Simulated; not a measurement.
# KTaO3 (Pm-3m): comparison of functionals at one structure

A script is to give a comparison of functionals at one structure; the system is KTaO3 (Pm-3m).

All numbers are computed with an electronic-structure code, driven from Python. The levels of theory stand in the script.

## 1. The structure

The structure is cubic, space group Pm-3m (No. 221). The conventional cell has a = 3.988 Å, b = 3.988 Å, c = 3.988 Å, α = 90.00°, β = 90.00°, γ = 90.00°. K (site symmetry m-3m) has 12 O at 2.82 Å as nearest neighbours. Around Ta (site symmetry m-3m) lie 6 O at 1.99 Å. O (site symmetry 4/mmm) has 2 Ta at 1.99 Å and 4 K at 2.82 Å as nearest neighbours.

The script holds or builds the structure itself.

## 2. Script

File xc_ktao3.py:

```python
"""Functional comparison for KTaO3 (totals differ with the potentials too)."""

import dft as az
from pymatgen.core import Lattice, Structure
from pymatgen.io.ase import AseAtomsAdaptor
from tabulate import tabulate

pmg_structure = Structure(
    Lattice([[3.9883, 0.0, 0.0], [0.0, 3.9883, 0.0], [0.0, 0.0, 3.9883]]),
    ["K", "Ta", "O", "O", "O"],
    [
        [0.5, 0.5, 0.5],
        [0.0, 0.0, 0.0],
        [0.5, 0.0, 0.0],
        [0.0, 0.5, 0.0],
        [0.0, 0.0, 0.5],
    ],
)
structure = az.Crystal.from_ase(AseAtomsAdaptor.get_atoms(pmg_structure))

setup = structure.calculation()
setup = setup.occupations("Fixed").scf(tolerance=1e-08)
setup = setup.kpoints(length=16).stress()
setup = setup.band_table()

rows = []
for value in ["blyp", "lda", "revpbe", "r2scan"]:
    data = setup.functional(value).run(threads=1).report
    rows.append((value, data["free_energy_ev"] / len(data["lattice"]["sites"]), data["n_iterations"], sum(data["stress_gpa"][i][i] for i in range(3)) / 3, data["gap_by_band_count_ev"], data["n_kpoints"]))

print(tabulate(rows, headers=["functional", "F/atom (eV)", "iterations", "P (GPa)", "gap by band count (eV)", "k-points"], floatfmt=".4f", tablefmt="plain"))
```

## 3. The input behind the calls

The package turns the script's settings into the engine's input (first run):

```yaml
crystal:
  lattice:
    - [3.9883, 0.0, 0.0]
    - [0.0, 3.9883, 0.0]
    - [0.0, 0.0, 3.9883]
  atoms:
    - { symbol: K, position: [0.5, 0.5, 0.5] }
    - { symbol: Ta, position: [0.0, 0.0, 0.0] }
    - { symbol: O, position: [0.5, 0.0, 0.0] }
    - { symbol: O, position: [0.0, 0.5, 0.0] }
    - { symbol: O, position: [0.0, 0.0, 0.5] }
kpoints:
  mp_grid:
    grid: [4, 4, 4]
hamiltonian:
  xc: blyp
scf:
  convergence:
    dr2_threshold: 1.0e-08
  occupations:
    method: fixed
output:
  stress: true
  eigenvalues: true
```

## 4. The run

The run is started by

```console
python xc_ktao3.py
```

Log:

```text
DeckWarning: basis.ecutwfc = 420 eV, auto-derived from the records' recommended cutoffs: set by K (normal level)
DeckWarning: output.stress: scf.convergence.dr2_threshold = 1e-8 eV is looser than the 5e-10 eV advised for a printed stress (1e-10 eV for each atom of the cell: 5). What an SCF threshold leaves in a stress goes as its square root, and in the free energy as [...]
DeckWarning: basis.ecutwfc = 500 eV, auto-derived from the records' recommended cutoffs: set by K (their level for a meta-GGA)
functional      F/atom (eV)    iterations    P (GPa)    gap by band count (eV)    k-points
blyp             -2642.8213             7    10.2012                    2.2491          10
lda              -2570.1937             7    -5.5861                    2.0540          10
revpbe           -2638.7514             7     8.6821                    2.2435          10
r2scan           -2639.8728             8     0.3307                    2.6139          10
```

(Warnings from the package without file and line, shortened.)

Run time: 5.6 s. Hardware: 1 thread, shared host.

## 5. Inputs of later runs

The engine's inputs for the other runs:

Run 2, against run 1:

```diff
@@ -16 +16 @@
-  xc: blyp
+  xc: lda
```

Run 3, against run 1:

```diff
@@ -16 +16 @@
-  xc: blyp
+  xc: revpbe
```

Run 4, against run 1:

```diff
@@ -16 +16 @@
-  xc: blyp
+  xc: r2scan
```

Lines on the test bed's own set-up are left out of the output.

## 6. What each run gave

One row for each of the 4 runs:

```
run  functional  energy (eV/atom)  pressure (GPa)  gap on the mesh (eV)  SCF cycles  CPU time (s)
  1        blyp        -2642.8213           10.20                  2.25           7          0.75
  2         lda        -2570.1937           -5.59                  2.05           7          0.94
  3      revpbe        -2638.7514            8.68                  2.24           7          0.63
  4      r2scan        -2639.8728            0.33                  2.61           8           1.8
```

Totals hang on method, basis and potentials, so only like runs compare.

## 7. Results

| quantity | value |
| --- | --- |
| runs compared | 4 |
| pressure at this cell | -5.6 (lda) to 10.2 GPa (blyp) |
| gap on the mesh | 2.05 (lda) to 2.61 eV (r2scan) |

**Reading.** From lowest to highest: LDA (-5.6 GPa), r2SCAN (0.3 GPa), revPBE (8.7 GPa) and BLYP (10.2 GPa). At a fixed cell a lower pressure usually means a smaller equilibrium volume, so LDA prefers the smallest cell and BLYP the largest. Gaps by band count in the reports: BLYP 2.25 eV, LDA 2.05 eV, revPBE 2.24 eV and r2SCAN 2.61 eV. What to keep in mind:
- The run is spin-unpolarised.
- Pressure is positive in compression.
- Levels are Kohn-Sham eigenvalues on this mesh, without spin-orbit coupling.
- Total energies of different functionals can't be compared; pressures, moments and gaps at this one structure can.
